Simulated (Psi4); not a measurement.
**RbNa (SMILES [Na][Rb]): MP2/def2-TZVP (density fitting, core potential, density fitting for correlation, sweep point 3)**

What is the vertical electron affinity of RbNa at MP2/def2-TZVP (density fitting, core potential, density fitting for correlation, sweep point 3)? 

Program for the calculation: Psi4 1.11.

**Experimental background.**

For ²³Na⁸⁷Rb in its X ¹Σ⁺ ground state, two-photon Raman (STIRAP) spectroscopy of ultracold molecules at 335.2 G gives binding energies of 149.20997 ± 0.00009 THz for v = 0, J = 0 and 146.03718 ± 0.00009 THz for v = 1, J = 0 [1]. Both are measured from separated Na and Rb atoms, each in F = 1, M_F = 1 at that field, and the wavelength meter sets the uncertainty [1]. Their difference puts the first vibrational interval at 3.17279 THz.

Microwave and Raman spectra of the same species give a v = 0 rotational constant of 2.0896628 ± 0.0000004 GHz [1]. The hyperfine fit yields nuclear quadrupole couplings (eqQ) of −3.048 ± 0.013 MHz for ⁸⁷Rb and −0.139 ± 0.040 MHz for ²³Na, and a scalar nuclear spin–spin coupling c₄ of 6.56 ± 0.23 kHz, with the very small constants c_Na, c_Rb and c₃ held at literature values [1]. A static calculation at the potential minimum should give a well depth larger than the v = 0 binding energy by the zero-point energy, roughly 1.6 THz, and a rotational constant slightly above the v = 0 value.

Sources

[1] "High-resolution Internal State Control of Ultracold $^{23}$Na$^{87}$Rb Molecules" (2018, arXiv:1801.00108)

The runs below aren't set against these values.

## Step 1: The molecule

The species is RbNa (2 atoms), meant as a singlet with charge 0. SMILES: `[Na][Rb]`. The coordinates come from a PBE0-D4/def2-TZVP relaxation.

Bond lengths: Na1–Rb2 3.700 Å.

## Step 2: The energy at MP2/def2-TZVP (density fitting, core potential, density fitting for correlation, sweep point 3)

Input file calc.dat:

```
memory 1.6 GB

molecule geom {
  0 1
  Na     0.00000000     0.00000000    -0.39877001
  Rb     0.00000000     0.00000000     6.59344342
  units bohr
  symmetry c1
}

set {
  basis def2-TZVP
  puream true
  scf_type df
  num_frozen_docc 1
}

energy("mp2")
```

Launch:

```console
$ psi4 -i calc.dat -o calc.out -n 1
```

calc.out:

```text
[...]
    !!!  WARNING: ECP capability is in beta. Please check occupations closely.  !!!
[...]
  Running in c1 symmetry.
[...]
  Nuclear repulsion =   14.158606711751933
[...]
  Multiplicity = 1
[...]
  Nalpha       = 10
  Nbeta        = 10
[...]
    Number of basis functions: 65
[...]
   @DF-RHF iter   1:  -185.58406116333788   -5.90493e-01   2.82551e-03 DIIS/ADIIS
[...]
   @DF-RHF iter  10:  -185.65102780737055   -5.28360e-11   8.16542e-09 DIIS
[...]
    Orbital Energies [Eh]
    ---------------------
    Doubly Occupied:
       1A    -40.447220     2A     -2.768218     3A     -1.578819
       4A     -1.488971     5A     -1.488582     6A     -1.488582
       7A     -0.811051     8A     -0.811051     9A     -0.810208
      10A     -0.142336
[...]
  @DF-RHF Final Energy:  -185.65102780737055
   => Energetics <=
    Nuclear Repulsion Energy =             14.1586067117519327
    One-Electron Energy =                -295.9491908276983736
    Two-Electron Energy =                  96.1395563085758909
    Total Energy =                       -185.6510278073705535
[...]
 Multipole Moments:
 ------------------------------------------------------------------------------------
     Multipole            Electronic (a.u.)      Nuclear  (a.u.)        Total (a.u.)
 ------------------------------------------------------------------------------------
 L = 1.  Multiply by 2.5417464519 to convert [e a0] to [Debye]
 Dipole X            :         -0.0000000            0.0000000           -0.0000000
 Dipole Y            :         -0.0000000            0.0000000           -0.0000000
 Dipole Z            :         48.8592263          -47.1187869            1.7404394
 Magnitude           :                                                    1.7404394
[...]
```

It took 2.5 s on 1 thread of Intel Xeon at 2.70GHz, shared host; peak memory 0.2 GiB.

## Step 3: The doublet anion

Input file calc.in:

```
memory 1.6 GB

molecule geom {
  -1 2
  Na     0.00000000     0.00000000    -0.39877001
  Rb     0.00000000     0.00000000     6.59344342
  units au
  symmetry c1
}

set reference uhf
set puream true
set scf_type df
set num_frozen_docc 1
set maxiter 100

E, wfn = energy('mp2/def2-TZVP', return_wfn=True)
```

Launch:

```console
$ psi4 calc.in calc.out -n 1
```

calc.out:

```text
[...]
    !!!  WARNING: ECP capability is in beta. Please check occupations closely.  !!!
[...]
  Running in c1 symmetry.
[...]
  Nuclear repulsion =   14.158606711751933
[...]
  Multiplicity = 2
[...]
  Nalpha       = 11
  Nbeta        = 10
[...]
    Number of basis functions: 65
[...]
   @DF-UHF iter   1:  -185.59413563370586   -6.00567e-01   2.93464e-03 DIIS/ADIIS
[...]
   @DF-UHF iter  18:  -185.66282481902061   -2.04352e-11   6.07193e-09 DIIS
[...]
   @S^2 Observed:                1.079208420E+00
[...]
    Orbital Energies [Eh]
    ---------------------
    Alpha Occupied:
       1A    -40.336395     2A     -2.658033     3A     -1.462172
       4A     -1.378316     5A     -1.378316     6A     -1.378231
       7A     -0.695069     8A     -0.695069     9A     -0.692908
      10A     -0.049594    11A     -0.021350
    Alpha Virtual:
      12A      0.101879    13A      0.101879    14A      0.101965
      15A      0.111649    16A      0.111649    17A      0.112082
      18A      0.112082    19A      0.132262    20A      0.161309
      21A      0.168378    22A      0.168378    23A      0.187810
      24A      0.212356    25A      0.213843    26A      0.213843
[...]
  @DF-UHF Final Energy:  -185.66282481902061
   => Energetics <=
    Nuclear Repulsion Energy =             14.1586067117519327
    One-Electron Energy =                -298.1650356307675906
    Two-Electron Energy =                  98.3436040999950620
    Total Energy =                       -185.6628248190206136
  UHF NO Occupations:
  HONO-2 :    9  A 1.9999709
  HONO-1 :   10  A 1.8190934
[...]
 Multipole Moments:
 ------------------------------------------------------------------------------------
     Multipole            Electronic (a.u.)      Nuclear  (a.u.)        Total (a.u.)
 ------------------------------------------------------------------------------------
 L = 1.  Multiply by 2.5417464519 to convert [e a0] to [Debye]
 Dipole X            :         -0.0000114            0.0000000           -0.0000114
 Dipole Y            :         -0.0000002            0.0000000           -0.0000002
 Dipole Z            :         47.7723491          -47.1187869            0.6535622
 Magnitude           :                                                    0.6535622
[...]
```

Run time: 2.8 s. Hardware: 1 thread of Intel Xeon at 2.70GHz, shared host; peak memory 0.2 GiB.

## Step 4: Summary of results

At MP2/def2-TZVP (density fitting, core potential, density fitting for correlation, sweep point 3), 1 core orbital frozen:

| quantity | value |
| --- | --- |
| singlet RbNa: total energy | -185.90170 Eh |
| singlet RbNa: HOMO energy (Hartree–Fock orbitals) | -3.87 eV |
| singlet RbNa: LUMO energy (Hartree–Fock orbitals) | -0.02 eV |
| singlet RbNa: HOMO–LUMO gap (Hartree–Fock orbitals) | 3.85 eV |
| singlet RbNa: correlation energy (1 core orbital frozen) | -250.7 mEh |
| doublet anion: total energy | -185.91059 Eh |
| doublet anion: HOMO energy (Hartree–Fock orbitals) (highest over α and β) | -0.58 eV |
| doublet anion: LUMO energy (Hartree–Fock orbitals) (lowest over α and β) | 2.77 eV |
| doublet anion: correlation energy (1 core orbital frozen) | -247.8 mEh |
| doublet anion: ⟨S²⟩ of the reference determinant | 1.079 |
| vertical electron affinity (to the doublet anion) | 0.242 eV |

What this shows: At fixed nuclei the extra electron is bound by 0.24 eV (5.6 kcal/mol). The basis has no diffuse functions, so the error can be as large as this value. ⟨S²⟩ (doublet anion) is 1.08 where a pure doublet has 0.75: the reference is spin-contaminated.
